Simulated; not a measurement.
## Molecular dynamics of CaF$_{2}$

Input file:

```yaml
crystal:
  lattice:
    - [5.516052, 0.0, 0.0]
    - [0.0, 5.516052, 0.0]
    - [0.0, 0.0, 5.516052]
  atoms:
    - { symbol: Ca, position: [-0.03907324, -0.12925041, 0.02974385] }
    - { symbol: F, position: [0.68986952, 0.6998122, 0.72491129] }
    - { symbol: F, position: [0.33346071, 0.02210249, 0.06651684] }
    - { symbol: Ca, position: [0.48343814, 0.42453452, -0.02540036] }
    - { symbol: F, position: [0.30115619, 0.30553644, 0.65540646] }
    - { symbol: F, position: [0.69071279, 0.5729668, 0.28605653] }
    - { symbol: Ca, position: [0.49770566, 0.03958258, 0.47760913] }
    - { symbol: F, position: [0.11949373, 0.47612287, 0.09939715] }
    - { symbol: F, position: [0.7618491, 0.2438406, 0.76543823] }
    - { symbol: Ca, position: [-0.0214335, 0.51263939, 0.58446763] }
    - { symbol: F, position: [0.88264983, 0.06886487, 0.32824964] }
    - { symbol: F, position: [0.15026369, 0.86840468, 0.6617202] }
basis:
  ecutwfc: 420.0
kpoints:
  mp_grid: { grid: [2, 2, 2] }
hamiltonian:
  xc: pbesol
  pseudopotentials: { kind: paw, paw: { folder: soft_1 } }
scf:
  occupations: { method: fermi_dirac, width: 0.17 }
  lower_state_search: "off"
md:
  timestep: 2
  n_steps: 389
  ensemble: nvt_langevin
  temperature: 1600.0
  initial_velocities: maxwell_boltzmann
  seed: 427404
  friction: 0.02
  temperature_schedule:
    - { n_steps: 292, end_temperature: 300.0 }
    - { n_steps: 97, end_temperature: 300.0 }
```

Command:

```bash
$ dft run input.yaml --threads 1 --pin off --max-ram 3072MiB --backend cpu --events-out ev --progress --plain --runs-dir out
```

It goes on from the last frame of an earlier run, with new velocities.

Output, in part (step lines):

```
md step     0: t =     0.00 fs  T =  1466.7 K (target 1600.0 K)  F+E_penalty+E_count = -13600.28516171 eV  E_kin = 2.274976 eV  (12 SCF iters)
md step     1: t =     2.00 fs  T =  1310.3 K (target 1597.8 K)  F+E_penalty+E_count = -13600.28866882 eV  E_kin = 2.032441 eV  (8 SCF iters)
md step     2: t =     4.00 fs  T =  1353.7 K (target 1593.3 K)  F+E_penalty+E_count = -13600.26904377 eV  E_kin = 2.099792 eV  (8 SCF iters)
md step     3: t =     6.00 fs  T =  1135.8 K (target 1588.9 K)  F+E_penalty+E_count = -13600.22818403 eV  E_kin = 1.761794 eV  (8 SCF iters)
md step     4: t =     8.00 fs  T =  1062.0 K (target 1584.4 K)  F+E_penalty+E_count = -13600.17499535 eV  E_kin = 1.647297 eV  (8 SCF iters)
md step     5: t =    10.00 fs  T =  1158.6 K (target 1580.0 K)  F+E_penalty+E_count = -13600.10786215 eV  E_kin = 1.797128 eV  (7 SCF iters)
md step     6: t =    12.00 fs  T =  1054.2 K (target 1575.5 K)  F+E_penalty+E_count = -13600.03814637 eV  E_kin = 1.635117 eV  (7 SCF iters)
md step     7: t =    14.00 fs  T =  1020.4 K (target 1571.1 K)  F+E_penalty+E_count = -13599.97896640 eV  E_kin = 1.582810 eV  (7 SCF iters)
[... lines left out ...]
md step   388: t =   776.00 fs  T =   386.6 K (target 300.0 K)  F+E_penalty+E_count = -13603.01481706 eV  E_kin = 0.599709 eV  (6 SCF iters)
md step   389: t =   778.00 fs  T =   415.3 K (target 300.0 K)  F+E_penalty+E_count = -13603.01847246 eV  E_kin = 0.644196 eV  (8 SCF iters)
```

The steps, from the saved trajectory:

| time (fs) | T (K) | potential energy less start (eV) |
| --- | --- | --- |
| 0.0 | 1467 | 0.000 |
| 26.0 | 1728 | 0.090 |
| 52.0 | 2510 | -0.759 |
| 78.0 | 1386 | 0.077 |
| 104.0 | 1576 | -0.921 |
| 130.0 | 1515 | -1.051 |
| 156.0 | 1704 | -1.150 |
| 182.0 | 1365 | -0.881 |
| 208.0 | 1170 | -1.061 |
| 234.0 | 1360 | -1.482 |
| 260.0 | 1030 | -1.046 |
| 286.0 | 1061 | -1.766 |
| 312.0 | 1135 | -1.576 |
| 338.0 | 1168 | -1.660 |
| 364.0 | 801 | -1.746 |
| 390.0 | 1330 | -2.129 |
| 416.0 | 950 | -1.898 |
| 442.0 | 1219 | -2.406 |
| 468.0 | 610 | -1.694 |
| 494.0 | 685 | -2.036 |
| 520.0 | 629 | -2.161 |
| 546.0 | 463 | -2.638 |
| 572.0 | 437 | -2.537 |
| 598.0 | 383 | -2.449 |
| 624.0 | 620 | -2.634 |
| 650.0 | 277 | -2.496 |
| 676.0 | 412 | -2.833 |
| 702.0 | 367 | -2.720 |
| 728.0 | 313 | -2.617 |
| 754.0 | 303 | -2.573 |

All steps were run. The schedule's set-point averaged 409 K over the second half and the system 549 K, so it lags behind the ramp. A run of 0.78 ps of so small a system gives no equilibrium averages. Limits of this set-up: coarse k mesh, PAW files made for another functional.

Mean squared displacements from the first frame to the last, about the centre of mass: Ca 0.28 Å², F 0.89 Å².

Last frame:

```xyz
12
Lattice="5.5161 0.0000 0.0000 0.0000 5.5161 0.0000 0.0000 0.0000 5.5161" Properties=species:S:1:pos:R:3
Ca -0.516 -0.638 -0.087
F 3.519 3.844 4.153
F 0.789 0.773 1.261
Ca 2.328 2.225 -0.130
F 1.134 0.986 3.861
F 3.652 3.449 1.353
Ca 2.326 -0.585 2.683
F 0.932 3.540 1.126
F 3.865 0.911 4.244
Ca -0.535 2.065 2.659
F 3.617 0.738 1.476
F 0.696 3.594 3.870
```

Time of the run: 16 min on 1 thread of AMD EPYC 7R43 64-Core Processor (Zen 3), with other jobs on the host, peak memory 0.55 GiB.
